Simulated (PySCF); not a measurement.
# CdSi (triplet): basis, grid and Hamiltonian

Aim: see how much the energy and properties of CdSi (triplet) depend on the numerical set-up.

Program: PySCF 2.14.0. Level of theory: each script names its method and basis. These are calculated values, not measurements.

8 further runs of the same task are left out: 2 for a known fault of the program, 6 that didn't finish.

### Step 1. Where the work starts

CdSi (triplet): 2 atoms, charge 0, spin multiplicity 3.

Bond lengths: Cd1–Si2 2.389 Å.

### Step 2. The run that the others are compared with

input.py

```python
from pyscf import gto, dft

mol = gto.M(
    atom='Cd 0 0 0; Si 0 0 2.389',
    basis='lanl2dz',
    ecp={'Cd': 'lanl2dz', 'Si': 'lanl2dz'},
    charge=0,
    spin=2,
    verbose=4,
)
mf = dft.UKS(mol, xc='pw6b95')
mf.kernel()
mf.dip_moment()
print('orbital energies (hartree):', [e[max(0, n-3):n+3].round(4) for e, n in zip(mf.mo_energy, mol.nelec)])
```

Started as:

```bash
> OMP_NUM_THREADS=1 python input.py
```

Its log is not repeated here.

It gives: E(SCF) = -51.902774 Eh, 11 cycles, ⟨S²⟩ = 2.030, μ = 2.86 D.

The bond length is a typed value, not an optimised one. The triplet is typed in the script; nothing here shows that it is the ground state.

### Step 3. Crenbl

Variant 1 changes basis set: lanl2dz → crenbl. The core potential changes with it: totals don't compare.

Edit input.py of step 2 so:

```diff
@@ -4,4 +4,4 @@
     atom='Cd 0 0 0; Si 0 0 2.389',
-    basis='lanl2dz',
-    ecp={'Cd': 'lanl2dz', 'Si': 'lanl2dz'},
+    basis='crenbl',
+    ecp={'Cd': 'crenbl', 'Si': 'crenbl'},
     charge=0,
```

Started as:

```bash
> OMP_NUM_THREADS=1 python input.py
```

Log:

```text
PySCF version 2.14.0

[INPUT] verbose = 4
[INPUT] num. atoms = 2
[INPUT] num. electrons = 24
[INPUT] charge = 0
[INPUT] spin (= nelec alpha-beta = 2S) = 2
[INPUT] symmetry False subgroup None
[INPUT] Mole.unit = angstrom
[INPUT] Symbol           X                Y                Z      unit          X                Y                Z       unit  Magmom
[INPUT]  1 Cd     0.000000000000   0.000000000000   0.000000000000 AA    0.000000000000   0.000000000000   0.000000000000 Bohr   0.0
[INPUT]  2 Si     0.000000000000   0.000000000000   2.389000000000 AA    0.000000000000   0.000000000000   4.514555711586 Bohr   0.0

nuclear repulsion = 17.7204591350356
number of shells = 22
number of NR pGTOs = 56
number of NR cGTOs = 56
basis = crenbl
ecp = {'Cd': 'crenbl', 'Si': 'crenbl'}

******** <class 'pyscf.dft.uks.UKS'> ********
method = UKS
initial guess = minao
damping factor = 0
level_shift factor = 0
DIIS = <class 'pyscf.scf.diis.CDIIS'>
diis_start_cycle = 1
diis_space = 8
diis_damp = 0
SCF conv_tol = 1e-09
SCF conv_tol_grad = None
SCF max_cycles = 50
direct_scf = True
direct_scf_tol = 1e-13
number electrons alpha = 13  beta = 11
XC library pyscf.dft.libxc version 7.0.0
    S. Lehtola, C. Steigemann, M. J.T. Oliveira, and M. A.L. Marques.,  SoftwareX 7, 1–5 (2018)
XC functionals = pw6b95
    Y. Zhao and D. G. Truhlar.,  J. Phys. Chem. A 109, 5656 (2005)
radial grids:
    Treutler-Ahlrichs [JCP 102, 346 (1995); DOI:10.1063/1.469408] (M4) radial grids

becke partition: Becke, JCP 88, 2547 (1988); DOI:10.1063/1.454033
pruning grids: <function nwchem_prune>
grids dens level: 3
symmetrized grids: False
atomic radii adjust function: <function treutler_atomic_radii_adjust>
small_rho_cutoff = 0
Set gradient conv threshold to 3.16228e-05
tot grids = 41576
init E= -136.067617536502
[... the frontier-level lines of each cycle are left out ...]

cycle= 1 E= -168.967927359287  delta_E= -32.9  |g|= 2.58  |ddm|=  6.1

cycle= 2 E= -139.396406083879  delta_E= 29.6  |g|= 5.26  |ddm|= 9.42
cycle= 3 E= -168.626048435639  delta_E= -29.2  |g|= 1.79  |ddm|= 9.65
cycle= 4 E= -170.215763111276  delta_E= -1.59  |g|= 0.66  |ddm|= 4.48
cycle= 5 E= -169.77832279908  delta_E= 0.437  |g|= 0.71  |ddm|= 2.46
cycle= 6 E= -170.659023865768  delta_E= -0.881  |g|= 0.0857  |ddm|=  1.6
cycle= 7 E= -170.664727096573  delta_E= -0.0057  |g|= 0.0307  |ddm|= 0.246
cycle= 8 E= -170.66565755983  delta_E= -0.00093  |g|= 0.0132  |ddm|= 0.0652
cycle= 9 E= -170.665954983766  delta_E= -0.000297  |g|= 0.00334  |ddm|= 0.0349
cycle= 10 E= -170.665988486699  delta_E= -3.35e-05  |g|= 0.0011  |ddm|= 0.0171
cycle= 11 E= -170.666000192328  delta_E= -1.17e-05  |g|= 0.000628  |ddm|= 0.0126
cycle= 12 E= -170.66600505196  delta_E= -4.86e-06  |g|= 0.000181  |ddm|= 0.0131
cycle= 13 E= -170.666005160945  delta_E= -1.09e-07  |g|= 5.85e-05  |ddm|= 0.00179
cycle= 14 E= -170.666005165769  delta_E= -4.82e-09  |g|= 4.4e-06  |ddm|= 0.000189
cycle= 15 E= -170.666005165808  delta_E= -3.98e-11  |g|= 4.84e-07  |ddm|= 2.35e-05
Extra cycle  E= -170.666005165809  delta_E= -4.83e-13  |g|= 4.41e-07  |ddm|= 2.41e-06
converged SCF energy = -170.666005165809  <S^2> = 2.01674  2S+1 = 3.0111393
Dipole moment(X, Y, Z, Debye):  0.00000, -0.00000, -2.39826
orbital energies (hartree): [array([-0.2684, -0.193 , -0.193 , -0.1002, -0.0159, -0.0159]), array([-0.5547, -0.4101, -0.2496, -0.0882, -0.0833, -0.0833])]
```

It took 8.2 s on 1 thread of Arm Neoverse V1, shared host.

Outcome: E(SCF) = -170.666005 Eh, 15 cycles, ⟨S²⟩ = 2.017, μ = 2.40 D.

### Step 4. Sto-3g (core potential off)

Variant 2 changes basis set: lanl2dz → sto-3g; core potential: on → off. The core potential changes with it: totals don't compare.

Edit input.py of step 2 so:

```diff
@@ -4,4 +4,3 @@
     atom='Cd 0 0 0; Si 0 0 2.389',
-    basis='lanl2dz',
-    ecp={'Cd': 'lanl2dz', 'Si': 'lanl2dz'},
+    basis='sto-3g',
     charge=0,
```

Started as:

```bash
> OMP_NUM_THREADS=1 python input.py
```

Log:

```text
[... 4 set-up lines left out, the same as in an earlier log ...]
[INPUT] num. electrons = 62
[... 8 set-up lines left out, the same as in an earlier log ...]
nuclear repulsion = 148.851856734299
number of shells = 16
number of NR pGTOs = 108
number of NR cGTOs = 36
basis = sto-3g
ecp = {}
[... 15 set-up lines left out, the same as in an earlier log ...]
number electrons alpha = 32  beta = 30
[... 15 set-up lines left out, the same as in an earlier log ...]
init E= -5688.79315161699
[... the frontier-level lines of each cycle are left out ...]

cycle= 1 E= -5701.58801992964  delta_E= -12.8  |g|= 0.168  |ddm|= 1.64
cycle= 2 E= -5701.56414890122  delta_E= 0.0239  |g|= 0.214  |ddm|= 0.782
cycle= 3 E= -5701.60647908737  delta_E= -0.0423  |g|= 0.0786  |ddm|= 0.635
cycle= 4 E= -5701.61490343367  delta_E= -0.00842  |g|= 0.00943  |ddm|= 0.216
cycle= 5 E= -5701.61517955286  delta_E= -0.000276  |g|= 0.00286  |ddm|= 0.0494
cycle= 6 E= -5701.61527469262  delta_E= -9.51e-05  |g|= 0.00152  |ddm|= 0.0389
cycle= 7 E= -5701.61531227921  delta_E= -3.76e-05  |g|= 0.000434  |ddm|= 0.0371
cycle= 8 E= -5701.61531365921  delta_E= -1.38e-06  |g|= 3.32e-05  |ddm|= 0.00772
cycle= 9 E= -5701.61531366166  delta_E= -2.45e-09  |g|= 9.02e-06  |ddm|= 0.000178
cycle= 10 E= -5701.61531366188  delta_E= -2.15e-10  |g|= 1.23e-06  |ddm|= 4.78e-05
Extra cycle  E= -5701.61531366188  delta_E= -4.55e-12  |g|= 1.26e-06  |ddm|= 7.91e-06
converged SCF energy = -5701.61531366188  <S^2> = 2.0357425  2S+1 = 3.0237345
Dipole moment(X, Y, Z, Debye): -0.00000, -0.00000, -2.03825
orbital energies (hartree): [array([-0.1073, -0.0114, -0.0114,  0.0829,  0.2034,  0.2034]), array([-0.131 , -0.131 , -0.0818,  0.1003,  0.1273,  0.1273])]
```

Run time: 5.4 s. Hardware: 1 thread of Arm Neoverse V1, shared host.

This run: E(SCF) = -5701.615314 Eh, 10 cycles, ⟨S²⟩ = 2.036, μ = 2.04 D.

No relativity is included for the heavy element.

### Step 5. Integration grid 1

Variant 3 changes integration grid: default → 1.

Edit input.py of step 2 so:

```diff
@@ -11,2 +11,3 @@
 mf = dft.UKS(mol, xc='pw6b95')
+mf.grids.level = 1
 mf.kernel()
```

Started as:

```bash
> OMP_NUM_THREADS=1 python input.py
```

Log:

```text
[... 4 set-up lines left out, the same as in an earlier log ...]
[INPUT] num. electrons = 16
[... 8 set-up lines left out, the same as in an earlier log ...]
nuclear repulsion = 10.6322754810214
number of shells = 10
number of NR pGTOs = 44
number of NR cGTOs = 26
basis = lanl2dz
ecp = {'Cd': 'lanl2dz', 'Si': 'lanl2dz'}
[... 15 set-up lines left out, the same as in an earlier log ...]
number electrons alpha = 9  beta = 7
[... 9 set-up lines left out, the same as in an earlier log ...]
grids dens level: 1
[... 4 set-up lines left out, the same as in an earlier log ...]
tot grids = 14624
init E= -48.8517594885482
[... the frontier-level lines of each cycle are left out ...]

cycle= 1 E= -51.4458638353803  delta_E= -2.59  |g|= 0.966  |ddm|= 2.71
cycle= 2 E= -51.7674884943734  delta_E= -0.322  |g|= 0.46  |ddm|= 1.41
cycle= 3 E= -51.8993784407188  delta_E= -0.132  |g|= 0.0446  |ddm|= 0.564
cycle= 4 E= -51.900151352069  delta_E= -0.000773  |g|= 0.0391  |ddm|= 0.145
cycle= 5 E= -51.9026386368314  delta_E= -0.00249  |g|= 0.0034  |ddm|= 0.0758
cycle= 6 E= -51.9027255882314  delta_E= -8.7e-05  |g|= 0.00202  |ddm|= 0.0189
cycle= 7 E= -51.9027719599951  delta_E= -4.64e-05  |g|= 0.00109  |ddm|= 0.0172
cycle= 8 E= -51.9027896630781  delta_E= -1.77e-05  |g|= 0.000298  |ddm|= 0.0162
cycle= 9 E= -51.9027904201954  delta_E= -7.57e-07  |g|= 2.34e-05  |ddm|= 0.00356
cycle= 10 E= -51.9027904233443  delta_E= -3.15e-09  |g|= 3.32e-06  |ddm|= 0.000227
cycle= 11 E= -51.9027904233706  delta_E= -2.63e-11  |g|= 7.06e-07  |ddm|= 1.43e-05
Extra cycle  E= -51.9027904233713  delta_E= -7.39e-13  |g|= 5.16e-07  |ddm|= 1.97e-06
converged SCF energy = -51.9027904233713  <S^2> = 2.0300349  2S+1 = 3.0199569
Dipole moment(X, Y, Z, Debye): -0.00000, -0.00000, -2.86065
orbital energies (hartree): [array([-0.2612, -0.199 , -0.199 , -0.1009, -0.0171, -0.0171]), array([-0.6739, -0.4035, -0.2398, -0.0872, -0.0852, -0.0852])]
```

It took 1.4 s on 1 thread of Arm Neoverse V1, shared host.

Result: E(SCF) = -51.902790 Eh (-0.0004 eV from the base), 11 cycles, ⟨S²⟩ = 2.030, μ = 2.86 D.

### Step 6. Side by side

| run | E(SCF) (hartree) | from base (eV) | cycles | gap, α spin (eV) | SCF dipole (D) | functions |
| --- | --- | --- | --- | --- | --- | --- |
| base | -51.902774 | 0 | 11 | 2.67 | 2.86 | 26 |
| crenbl | -170.666005 | not comparable | 15 | 2.53 | 2.40 | 56 |
| sto-3g (core potential off) | -5701.615314 | not comparable | 10 | 2.57 | 2.04 | 36 |
| integration grid 1 | -51.902790 | -0.0004 | 11 | 2.67 | 2.86 | 26 |

Wall time on 1 thread of Arm Neoverse V1, shared host, start-up included: base 2.8 s; crenbl 8.2 s; sto-3g (core potential off) 5.4 s; integration grid 1 1.4 s.

**Reading.** Total energies from different bases, Hamiltonians or methods carry different errors, so properties are taken as differences within one set-up.
